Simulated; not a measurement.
# N on a Al(110) slab cut from the Fm-3m phase: a line through a two-coordinate scan, part 3 of 4

One line of a two-coordinate grid on N on a Al(110) slab cut from the Fm-3m phase (4 atoms of substrate and one adsorbate in a 1 × 1 cell): height of N5 above the plane of Al4 is varied, at position of N5 along the diagonal of the surface cell, from above Al4 = 1.86 Å.

DFT PBE, scalar-relativistic, plane waves, PAW. Earlier steps stand in the parts before.

**6. Grid point (1.86 Å, 1.57 Å)**

Input file input.yaml:

```yaml
crystal:
  lattice:
    - [2.8567582918, 0.0, 0.0]
    - [0.0, 4.0400663207, 0.0]
    - [0.0, 0.0, 21.2432786975]
  atoms:
    - { symbol: Al, position: [0.5, 0.5, 0.1882948511] }
    - { symbol: Al, position: [0.0, 0.0, 0.2555339608] }
    - { symbol: Al, position: [0.5, 0.5, 0.3248649542] }
    - { symbol: Al, position: [0.0, 0.0, 0.3880417338] }
    - { symbol: "N", position: [0.375, 0.375, 0.4619474629], spin: 3.0 }
basis:
  ecutwfc: 420
kpoints:
  mp_grid: { grid: [9, 7, 1] }
hamiltonian:
  xc: pbe
  pseudopotentials: { kind: paw, paw: { folder: soft_1 } }
scf:
  occupations: { method: gaussian, width: 0.1 }
output:
  forces: true
  eigenvalues: true
  populations: true
magnetization:
  spin_polarized: true
efield:
  axis: 3
  dipole_correction: true
  ramp_width: 0.04
```

Started as:

```console
dft run input.yaml --threads 1 --pin off --max-ram 3072MiB --backend cpu --events-out ev --progress --plain --runs-dir out
```

The log of the run:

```text
Warning: RAYON_NUM_THREADS=1 ignored (pool sized by the plan → 1); use --threads N
Engine: dft, aarch64-unknown-linux-gnu
Pseudopotentials: kind: paw
Pseudopotential: Al, paw, valence charge 3, recommended cutoff 420 eV (normal), <dir>
Pseudopotential: N, paw, valence charge 5, recommended cutoff 420 eV (normal), <dir>
Functional definition: PBE
  parameter kappa = 0.804
  parameter beta = 0.06672455060314922
  exchange = pbe_x(kappa = kappa, mu = beta*pi^2/3)
  correlation = pbe_c(beta = beta)
Crystal: 5 atoms, lattice volume = 245.179 Å³
Basis set: ecut = 420 eV, 4811 PW (Γ), exchange–correlation on 40×60×288 points (8 copies of the dense FFT grid, shifted against one another)
Bands: 15, of which v1, the nominal top of the filled ones, is band 9 counted from 1 (8 counted from 0)
Symmetry: 1 space group operations
k-points: 32 of 63 (time reversal used)
Non-local potential: Al, projectors of the file, l = 0: 2, l = 1: 2, l = 2: 1
Non-local potential: N, projectors of the file, l = 0: 2, l = 1: 2, l = 2: 1
PAW form: soft (Blöchl's): semilocal exchange-correlation on the pseudo side does not see the compensation charge
PAW one-centre angular grid: Al, 110 points (default); XC on 64 Gauss nodes
PAW one-centre angular grid: N, 110 points (default); XC on 64 Gauss nodes
Initial density: superposition of atomic densities (neutral atoms: chi_scale 0, normalization atom)
Starting moments: Σ|m| = 3 μB on 1 of 5 sites
Initial wavefunctions: pseudopotential atomic-orbital guess
Functional: x = pbe(κ = 0.804, μ = 0.2195149727645171), c = pbe(β = 0.06672455060314922)
SCF iter   1: F=—  HF=-2529.060662 eV  |F-HF|=—  |Δ(HF+E_count)|=         —  Δρ=2.27e-2 (↑1.12e-2 ↓2.27e-2)  dr2=5.56e0  dr2_m=4.27e-1  M=1.799 μB ∫|m|=2.218 μB  β_m=0.30  ethr=3.10e-3  p=0.000 e·Å  D=6.22e-7 V/Å  ΔV_dip=-0.00 eV  dr2_dipole=1.67e0  V_vac-E_F(+/−)=6.44/6.44 eV  ⟨swp⟩=8.3  Hψ=7529  notcnv=0
efield: sawtooth ramp at fractional position 0.8051 (placed from the atoms, in the widest stretch of the axis that holds none; the zero of the levels goes with the place), width 0.0400; the density the first Hamiltonian is built on has a dipole p = 0.000 e·Å; the dipole correction subtracts the counter field D = 6.22e-7 V/Å, which shifts the + side's vacuum level by -0.00 eV against the − side's; the planar-averaged density in the ramp window peaks in size at 1.0e-6 e/Å³
preconditioner: auto → LDOS  [metal: Δε(μ)=0.053 eV  Ē_g=6.905 eV  σ=0.100 eV  W_gap=0.29  n_scr=20 (ndim 8)  ℏωp=9.5 eV  f_vac=0.530  D(μ)=1.86/eV (n_scr^D=6)]
spin=Collinear: LDOS preconditioning applied to the charge; magnetization (m = ρ↑ − ρ↓) channel mixes plain (no charge-response kernel on spin).
SCF iter   2: F=—  HF=-2528.835376 eV  |F-HF|=—  |Δ(HF+E_count)|=   2.25e-1  Δρ=1.82e-2 (↑7.44e-3 ↓1.82e-2)  dr2=3.10e0  dr2_m=2.61e-1  M=1.721 μB ∫|m|=2.138 μB  β_m=0.30  ethr=3.10e-3  p=-0.055 e·Å  D=-4.09e-2 V/Å  ΔV_dip=0.87 eV  dr2_dipole=1.13e0  V_vac-E_F(+/−)=6.37/5.50 eV  ⟨swp⟩=2.0  Hψ=1760  notcnv=0  defer=94  κ⁻¹=1.0e0(r=1)
SCF iter   3: F=—  HF=-2528.633939 eV  |F-HF|=—  |Δ(HF+E_count)|=   2.01e-1  Δρ=9.95e-3 (↑6.02e-3 ↓9.95e-3)  dr2=3.99e-1  dr2_m=1.28e-1  M=1.762 μB ∫|m|=2.154 μB  β_m=0.30  ethr=3.10e-3  p=-0.149 e·Å  D=-1.10e-1 V/Å  ΔV_dip=2.34 eV  dr2_dipole=2.94e-2  V_vac-E_F(+/−)=6.27/3.94 eV  ⟨swp⟩=3.0  Hψ=1782  notcnv=0  defer=96  κ⁻¹=5.3e-2(r=2)
SCF iter   4: F=—  HF=-2528.693806 eV  |F-HF|=—  |Δ(HF+E_count)|=   5.99e-2  Δρ=8.68e-3 (↑3.89e-3 ↓8.68e-3)  dr2=4.38e-1  dr2_m=7.90e-2  M=1.698 μB ∫|m|=2.115 μB  β_m=0.30  ethr=2.34e-3  p=-0.128 e·Å  D=-9.44e-2 V/Å  ΔV_dip=2.01 eV  dr2_dipole=1.55e-1  V_vac-E_F(+/−)=6.33/4.33 eV  ⟨swp⟩=1.9  Hψ=1495  notcnv=0  defer=97  κ⁻¹=4.6e-3(r=3)
SCF iter   5: F=—  HF=-2528.697396 eV  |F-HF|=—  |Δ(HF+E_count)|=   3.59e-3  Δρ=4.80e-3 (↑3.61e-3 ↓4.80e-3)  dr2=4.15e-2  dr2_m=3.84e-2  M=1.721 μB ∫|m|=2.124 μB  β_m=0.30  ethr=2.34e-3  p=-0.145 e·Å  D=-1.07e-1 V/Å  ΔV_dip=2.28 eV  dr2_dipole=1.60e-2  V_vac-E_F(+/−)=6.37/4.09 eV  ⟨swp⟩=1.1  Hψ=940  notcnv=0  defer=97  κ⁻¹=1.3e-4(r=4)
SCF iter   6: F=—  HF=-2528.711407 eV  |F-HF|=—  |Δ(HF+E_count)|=   1.40e-2  Δρ=3.70e-3 (↑2.94e-3 ↓3.70e-3)  dr2=1.60e-2  dr2_m=2.44e-2  M=1.703 μB ∫|m|=2.106 μB  β_m=0.30  ethr=2.44e-4  p=-0.155 e·Å  D=-1.14e-1 V/Å  ΔV_dip=2.43 eV  dr2_dipole=2.12e-3  V_vac-E_F(+/−)=6.39/3.96 eV  ⟨swp⟩=1.9  Hψ=1345  notcnv=0  defer=107  κ⁻¹=2.7e-5(r=5)
SCF iter   7: F=—  HF=-2528.720241 eV  |F-HF|=—  |Δ(HF+E_count)|=   8.83e-3  Δρ=3.05e-3 (↑2.31e-3 ↓3.05e-3)  dr2=1.33e-2  dr2_m=1.60e-2  M=1.682 μB ∫|m|=2.089 μB  β_m=1.20  ethr=9.43e-5  p=-0.154 e·Å  D=-1.13e-1 V/Å  ΔV_dip=2.41 eV  dr2_dipole=4.18e-3  V_vac-E_F(+/−)=6.41/4.00 eV  ⟨swp⟩=1.4  Hψ=999  notcnv=0  defer=107
Mixer restart at iter 7: flushing history
spin-set hold released at iteration 7 (site moments contracting): the magnetisation degrees of freedom join the quasi-Newton model from the next iteration; the mixer history was flushed
SCF iter   8: F=—  HF=-2528.735890 eV  |F-HF|=—  |Δ(HF+E_count)|=   1.56e-2  Δρ=1.73e-3 (↑5.25e-4 ↓1.73e-3)  dr2=4.93e-2  dr2_m=2.15e-3  M=1.608 μB ∫|m|=2.026 μB  β_m=0.40  ethr=7.82e-5  p=-0.155 e·Å  D=-1.14e-1 V/Å  ΔV_dip=2.42 eV  dr2_dipole=1.71e-2  V_vac-E_F(+/−)=6.44/4.01 eV  ⟨swp⟩=2.1  Hψ=1408  notcnv=0  defer=107
density mixer auto → msr1: a metal under ldos (density of states about μ 1.06 of a free-electron gas's, 20 screened modes)
SCF iter   9: F=—  HF=-2528.735094 eV  |F-HF|=—  |Δ(HF+E_count)|=   7.96e-4  Δρ=1.61e-3 (↑7.62e-4 ↓1.61e-3)  dr2=2.01e-2  dr2_m=2.95e-3  M=1.620 μB ∫|m|=2.032 μB  β_m=0.70  ethr=7.82e-5  p=-0.157 e·Å  D=-1.16e-1 V/Å  ΔV_dip=2.46 eV  dr2_dipole=6.91e-3  V_vac-E_F(+/−)=6.47/4.00 eV  ⟨swp⟩=1.0  Hψ=909  notcnv=0  defer=107
SCF iter  10: F=—  HF=-2528.738204 eV  |F-HF|=—  |Δ(HF+E_count)|=   3.11e-3  Δρ=3.50e-4 (↑3.50e-4 ↓1.75e-4)  dr2=8.97e-4  dr2_m=1.19e-4  M=1.590 μB ∫|m|=1.984 μB  β_m=0.85  ethr=7.82e-5  p=-0.165 e·Å  D=-1.22e-1 V/Å  ΔV_dip=2.58 eV  dr2_dipole=3.00e-4  V_vac-E_F(+/−)=6.56/3.98 eV  ⟨swp⟩=2.0  Hψ=1391  notcnv=0  defer=107
SCF iter  11: F=—  HF=-2528.738414 eV  |F-HF|=—  |Δ(HF+E_count)|=   2.10e-4  Δρ=9.43e-5 (↑9.43e-5 ↓7.39e-5)  dr2=5.01e-5  dr2_m=1.35e-5  M=1.583 μB ∫|m|=1.972 μB  β_m=0.93  ethr=5.27e-6  p=-0.165 e·Å  D=-1.21e-1 V/Å  ΔV_dip=2.58 eV  dr2_dipole=1.48e-5  V_vac-E_F(+/−)=6.56/3.98 eV  ⟨swp⟩=2.0  Hψ=1549  notcnv=0  defer=107
SCF iter  12: F=—  HF=-2528.738486 eV  |F-HF|=—  |Δ(HF+E_count)|=   7.22e-5  Δρ=3.95e-5 (↑2.71e-5 ↓3.95e-5)  dr2=2.03e-6  dr2_m=2.27e-6  M=1.582 μB ∫|m|=1.966 μB  β_m=0.96  ethr=2.95e-7  p=-0.165 e·Å  D=-1.21e-1 V/Å  ΔV_dip=2.58 eV  dr2_dipole=2.95e-7  V_vac-E_F(+/−)=6.56/3.98 eV  ⟨swp⟩=2.2  Hψ=1543  notcnv=0  defer=107
SCF iter  13: F=—  HF=-2528.738492 eV  |F-HF|=—  |Δ(HF+E_count)|=   5.90e-6  Δρ=1.11e-5 (↑9.96e-6 ↓1.11e-5)  dr2=2.40e-7  dr2_m=2.15e-7  M=1.581 μB ∫|m|=1.964 μB  β_m=0.98  ethr=1.19e-8  p=-0.165 e·Å  D=-1.22e-1 V/Å  ΔV_dip=2.58 eV  dr2_dipole=1.66e-8  V_vac-E_F(+/−)=6.57/3.98 eV  ⟨swp⟩=3.1  Hψ=1913  notcnv=0  defer=107
SCF iter  14: F=—  HF=-2528.738492 eV  |F-HF|=—  |Δ(HF+E_count)|=   6.34e-7  Δρ=4.27e-6 (↑3.54e-6 ↓4.27e-6)  dr2=1.65e-7  dr2_m=2.61e-8  M=1.580 μB ∫|m|=1.963 μB  β_m=0.99  ethr=5.88e-10  p=-0.165 e·Å  D=-1.22e-1 V/Å  ΔV_dip=2.58 eV  dr2_dipole=4.20e-8  V_vac-E_F(+/−)=6.57/3.98 eV  ⟨swp⟩=14.9  Hψ=6915  notcnv=0
SCF iter  15: F=-2528.738492 eV  HF=-2528.738492 eV  |F-HF|=8.74e-9  |Δ(HF+E_count)|=   6.63e-8  Δρ=1.40e-6 (↑1.34e-6 ↓1.40e-6)  dr2=2.13e-9  dr2_m=3.75e-9  M=1.580 μB ∫|m|=1.963 μB  ethr=5.88e-10  p=-0.165 e·Å  D=-1.22e-1 V/Å  ΔV_dip=2.58 eV  dr2_dipole=2.12e-10  V_vac-E_F(+/−)=6.57/3.98 eV  ⟨swp⟩=3.8  Hψ=3605  notcnv=0
SCF 1 converged in 15 iterations: F = -2528.738492 eV  dr2 = 2.13e-9
SCF converged after 15 iterations
Magnetization: 1.5804 μB (9.2902 up, 7.7098 down)
Absolute magnetization: 1.9659 μB (∫|ρ↑−ρ↓|, with the PAW one-centre terms)
Spin contamination: 0.2021 ħ² per cell (⟨S²⟩ above its minimum at these occupations)
Per-site moments (μB) at R_I (Å): [(-0.008690011706058211, 1.1784127953675), (-0.0069957057120786864, 1.161146064962427), (0.005406537103012734, 1.161023358603287), (-0.03660740196809691, 1.0026254002061632), (1.4699792190980405, 1.0026254002061632)]
Free energy (F): -2528.738492 eV
Harris-Foulkes:  -2528.738492 eV  (|F-HF|=8.74e-9)
Internal energy: -2528.726724 eV  (E = F + TS)
E sigma→0 (E₀):  -2528.732608 eV
Entropy (-TS):   -0.011768 eV (-2.354 meV/atom)
Fermi energy:    -1.305461 eV
Dipole field:    D = -0.121551 V/Å  (p = -0.164694 e·Å, saw-weighted, corrected)
Work function:   Φ+ = 6.5659 eV   Φ− = 3.9837 eV
Levels:          The Fermi level and band energies are counted from a zero that moves with the ramp; work functions are not
--- Per-component energies (eV) ---
  E_band       = -98.531051
  E_kinetic    = 199.627126
  E_local      = -3513.139118  (includes V_loc(G=0)·N_el)
  E_nonlocal   = 77.372051
  E_hartree    = 1675.479584
  E_xc         = -202.566416
  E_vxc        = -181.630858  (∫ρ·V_xc dr)
  E_paw        = -2003.765305  (= ΣΔE_a)
  E_vpaw       = -32.393063  (= ΣTr[D̂ρ^β])
  E_aug_tail   = 0.000711  (compensation charges beyond the density's cutoff)
  E_efield     = 0.010009  (sawtooth field / dipole correction)
  E_vefield    = 0.672999  (∫n·V_field dr)
  E_ewald      = 1238.254634
  E_smearing   = -0.011768  (= −TS)
  E_closure    = -0.000000  (closes the sum)
  Σ components = -2528.738492   (vs F -2528.738492, Δ=0.00e0)
--- Forces (eV/Å), atoms counted from 1 ---
  atom   1  Al     0.01981134     0.01747025     0.35548454
  atom   2  Al    -0.00808567     0.07325502    -0.20834794
  atom   3  Al    -0.04209785     0.06529422     0.21847039
  atom   4  Al     0.29110538     0.95033644     1.98656061
  atom   5  N     -0.26072722    -1.10635795    -2.35217394
  max |Σ_I F_I| component: 6.34e-6 eV/Å
--- Band table (eV; the first three rows and the last of 64) ---
  k-point 0 ↑: bands = ["-14.9560", "-11.4289", "-8.8969", "-5.5749", "-3.6840", "-3.2974", "-3.0336", "-1.9823", "-1.4497", "-1.3552", "-0.4793", "0.6052", "1.5999", "2.7676", "3.1889"]
  k-point 1 ↑: bands = ["-14.9319", "-11.2517", "-8.7395", "-5.4984", "-5.1245", "-3.7253", "-3.1721", "-2.0657", "-1.4417", "-1.0356", "0.1739", "1.2630", "1.9916", "2.6398", "3.2518"]
  k-point 2 ↑: bands = ["-14.8767", "-10.7209", "-8.2982", "-6.9295", "-5.5254", "-4.4949", "-3.5792", "-2.6090", "-1.4283", "-0.9502", "0.6451", "2.0701", "3.0080", "3.3240", "4.1850"]
  k-point 31 ↓: bands = ["-11.6764", "-7.7729", "-5.9418", "-5.3112", "-3.7061", "-2.8459", "-1.7795", "-1.6073", "-0.7678", "-0.0665", "0.1907", "0.7276", "1.2801", "2.1130", "2.8231"]
--- Löwdin populations: 5 sites ---
  site symbol       q [e]    m [muB]
     0     Al      2.9254    -0.0100
     1     Al      2.9699    -0.0103
     2     Al      2.9544     0.0068
     3     Al      2.6369    -0.1477
     4      N      5.2956     1.7372
  spilling = 0.012806 (of n_electrons = 17.000000)
```

Run time: 31 s. Hardware: 1 thread of Arm Neoverse V2, shared host; peak memory 0.5 GiB.

Read from this run: work function 6.57 eV (top face), 3.98 eV (bottom face); dipole along +c -0.165 e·Å per cell.

**7. Point (1.86 Å, 2.07 Å)**

input.yaml: that of step 6 with these lines changed.

```diff
@@ -10,3 +10,3 @@
     - { symbol: Al, position: [0.0, 0.0, 0.3880417338] }
-    - { symbol: "N", position: [0.375, 0.375, 0.4619474629], spin: 3.0 }
+    - { symbol: "N", position: [0.375, 0.375, 0.4854843193], spin: 3.0 }
 basis:
```

Started as:

```console
dft run input.yaml --threads 1 --pin off --max-ram 3072MiB --backend cpu --events-out ev --progress --plain --runs-dir out
```

The log of the run:

```text
[... 44 lines left out ...]
SCF 1 converged in 14 iterations: F = -2527.946375 eV  dr2 = 4.26e-8
SCF converged after 14 iterations
Magnetization: 2.4795 μB (9.7398 up, 7.2602 down)
Absolute magnetization: 2.6960 μB (∫|ρ↑−ρ↓|, with the PAW one-centre terms)
Spin contamination: 0.1783 ħ² per cell (⟨S²⟩ above its minimum at these occupations)
Per-site moments (μB) at R_I (Å): [(0.01863523213587188, 1.1784127953675), (0.019372584194636555, 1.161146064962427), (0.01725497359486865, 1.161023358603287), (-0.028684133971193335, 1.1467092344449958), (2.2244906314085533, 1.1467092344449958)]
Free energy (F): -2527.946375 eV
Harris-Foulkes:  -2527.946375 eV  (|F-HF|=4.62e-10)
Internal energy: -2527.936928 eV  (E = F + TS)
E sigma→0 (E₀):  -2527.941651 eV
Entropy (-TS):   -0.009447 eV (-1.889 meV/atom)
Fermi energy:    -1.279408 eV
Dipole field:    D = -0.100612 V/Å  (p = -0.136324 e·Å, saw-weighted, corrected)
Work function:   Φ+ = 6.3155 eV   Φ− = 4.1782 eV
Levels:          The Fermi level and band energies are counted from a zero that moves with the ramp; work functions are not
--- Per-component energies (eV) ---
  E_band       = -97.354053
  E_kinetic    = 199.731754
  E_local      = -3227.295298  (includes V_loc(G=0)·N_el)
  E_nonlocal   = 78.597065
  E_hartree    = 1532.825867
  E_xc         = -202.317063
  E_vxc        = -181.223622  (∫ρ·V_xc dr)
  E_paw        = -2004.363804  (= ΣΔE_a)
  E_vpaw       = -33.198707  (= ΣTr[D̂ρ^β])
  E_aug_tail   = 0.000722  (compensation charges beyond the density's cutoff)
  E_efield     = 0.006858  (sawtooth field / dipole correction)
  E_vefield    = 0.378141  (∫n·V_field dr)
  E_ewald      = 1094.876971
  E_smearing   = -0.009447  (= −TS)
  E_closure    = -0.000000  (closes the sum)
  Σ components = -2527.946375   (vs F -2527.946375, Δ=0.00e0)
--- Forces (eV/Å), atoms counted from 1 ---
  atom   1  Al     0.00360208    -0.01161173     0.18577574
  atom   2  Al    -0.00216260     0.01700628    -0.23927705
  atom   3  Al     0.00747985     0.04142116     0.01232069
  atom   4  Al     0.11333628     0.39028399     1.01565620
  atom   5  N     -0.12227116    -0.43712704    -0.97461910
  max |Σ_I F_I| component: 1.44e-4 eV/Å
--- Band table (eV; the first three rows and the last of 64) ---
  k-point 0 ↑: bands = ["-15.1890", "-11.3852", "-8.9267", "-5.6809", "-3.7030", "-3.5210", "-3.2043", "-1.9844", "-1.7960", "-1.4354", "-0.8295", "0.5000", "1.6120", "2.7026", "3.0461"]
  k-point 1 ↑: bands = ["-15.1748", "-11.2038", "-8.7581", "-5.5728", "-4.9711", "-3.7389", "-3.5646", "-2.3131", "-1.7956", "-1.4757", "0.1989", "1.1452", "1.7423", "2.6520", "3.2460"]
  k-point 2 ↑: bands = ["-15.1427", "-10.6610", "-8.2763", "-6.8267", "-5.4302", "-4.3862", "-3.8181", "-3.1618", "-1.7869", "-1.5220", "0.2961", "1.7588", "3.0514", "3.2889", "4.1099"]
  k-point 31 ↓: bands = ["-10.8172", "-7.6695", "-5.8056", "-5.2084", "-3.4555", "-2.3670", "-1.5433", "-1.3086", "-0.0919", "0.1893", "0.4018", "0.6674", "1.2484", "1.9713", "2.8158"]
--- Löwdin populations: 5 sites ---
  site symbol       q [e]    m [muB]
     0     Al      2.9254     0.0402
     1     Al      2.9766     0.0446
     2     Al      2.9609     0.0310
     3     Al      2.7764    -0.1208
     4      N      5.1597     2.4797
  spilling = 0.011829 (of n_electrons = 17.000000)
```

Run time: 28 s. Hardware: 1 thread of Arm Neoverse V2, shared host; peak memory 0.5 GiB.

This gives work function 6.32 eV (top face), 4.18 eV (bottom face); dipole along +c -0.136 e·Å per cell.

**8. Grid point (1.86 Å, 2.47 Å)**

input.yaml: that of step 7 with these lines changed.

```diff
@@ -10,3 +10,3 @@
     - { symbol: Al, position: [0.0, 0.0, 0.3880417338] }
-    - { symbol: "N", position: [0.375, 0.375, 0.4854843193], spin: 3.0 }
+    - { symbol: "N", position: [0.375, 0.375, 0.5043138044], spin: 3.0 }
 basis:
```

Started as:

```console
dft run input.yaml --threads 1 --pin off --max-ram 3072MiB --backend cpu --events-out ev --progress --plain --runs-dir out
```

The log of the run:

```text
[... 44 lines left out ...]
SCF 1 converged in 15 iterations: F = -2527.665417 eV  dr2 = 4.67e-9
SCF converged after 15 iterations
Magnetization: 2.7815 μB (9.8908 up, 7.1092 down)
Absolute magnetization: 2.9070 μB (∫|ρ↑−ρ↓|, with the PAW one-centre terms)
Spin contamination: 0.1146 ħ² per cell (⟨S²⟩ above its minimum at these occupations)
Per-site moments (μB) at R_I (Å): [(0.021320681729410443, 1.1784127953675), (0.020297261692723462, 1.161146064962427), (0.016515060650953407, 1.161023358603287), (-0.011709990045355325, 1.161023358603287), (2.4726642783698374, 1.1784127953675)]
Free energy (F): -2527.665417 eV
Harris-Foulkes:  -2527.665417 eV  (|F-HF|=1.24e-8)
Internal energy: -2527.653593 eV  (E = F + TS)
E sigma→0 (E₀):  -2527.659505 eV
Entropy (-TS):   -0.011824 eV (-2.365 meV/atom)
Fermi energy:    -1.155475 eV
Dipole field:    D = -0.086307 V/Å  (p = -0.116941 e·Å, saw-weighted, corrected)
Work function:   Φ+ = 6.0234 eV   Φ− = 4.1900 eV
Levels:          The Fermi level and band energies are counted from a zero that moves with the ramp; work functions are not
--- Per-component energies (eV) ---
  E_band       = -96.482530
  E_kinetic    = 199.860263
  E_local      = -3010.714788  (includes V_loc(G=0)·N_el)
  E_nonlocal   = 79.064969
  E_hartree    = 1424.846180
  E_xc         = -202.219249
  E_vxc        = -181.053170  (∫ρ·V_xc dr)
  E_paw        = -2004.614716  (= ΣΔE_a)
  E_vpaw       = -33.535229  (= ΣTr[D̂ρ^β])
  E_aug_tail   = 0.000726  (compensation charges beyond the density's cutoff)
  E_efield     = 0.005046  (sawtooth field / dipole correction)
  E_vefield    = 0.201874  (∫n·V_field dr)
  E_ewald      = 986.117977
  E_smearing   = -0.011824  (= −TS)
  E_closure    = 0.000000  (closes the sum)
  Σ components = -2527.665417   (vs F -2527.665417, Δ=0.00e0)
--- Forces (eV/Å), atoms counted from 1 ---
  atom   1  Al    -0.00052275    -0.00682791     0.19555419
  atom   2  Al    -0.00044009     0.00787351    -0.18394859
  atom   3  Al     0.00569051     0.01375590    -0.02980986
  atom   4  Al     0.04158954     0.14964597     0.49094819
  atom   5  N     -0.04632020    -0.16445778    -0.47275741
  max |Σ_I F_I| component: 1.35e-5 eV/Å
--- Band table (eV; the first three rows and the last of 64) ---
  k-point 0 ↑: bands = ["-15.3243", "-11.2912", "-8.8587", "-5.6186", "-3.8127", "-3.5855", "-3.1409", "-2.0477", "-2.0135", "-1.4960", "-0.8282", "0.5185", "1.5902", "2.6954", "3.0768"]
  k-point 1 ↑: bands = ["-15.3136", "-11.1086", "-8.6867", "-5.4957", "-4.8452", "-3.7876", "-3.6882", "-2.3209", "-2.0372", "-1.7359", "0.2922", "1.1282", "1.6099", "2.7222", "3.2884"]
  k-point 2 ↑: bands = ["-15.2893", "-10.5629", "-8.1932", "-6.7156", "-5.2939", "-4.2376", "-3.8812", "-3.4185", "-2.0305", "-1.7750", "0.1753", "1.5805", "3.1403", "3.2718", "4.0741"]
  k-point 31 ↓: bands = ["-10.5490", "-7.5667", "-5.6923", "-5.1222", "-3.3335", "-2.0535", "-1.4242", "-1.1145", "0.0221", "0.3393", "0.4956", "0.7862", "1.2285", "1.8284", "2.8651"]
--- Löwdin populations: 5 sites ---
  site symbol       q [e]    m [muB]
     0     Al      2.9311     0.0506
     1     Al      2.9745     0.0411
     2     Al      2.9640     0.0292
     3     Al      2.8319    -0.0781
     4      N      5.1013     2.7337
  spilling = 0.011597 (of n_electrons = 17.000000)
```

Wall time 28 s (1 thread of Arm Neoverse V2, shared host); peak memory 0.5 GiB.

This gives work function 6.02 eV (top face), 4.19 eV (bottom face); dipole along +c -0.117 e·Å per cell.

[end of part 3 of 4]
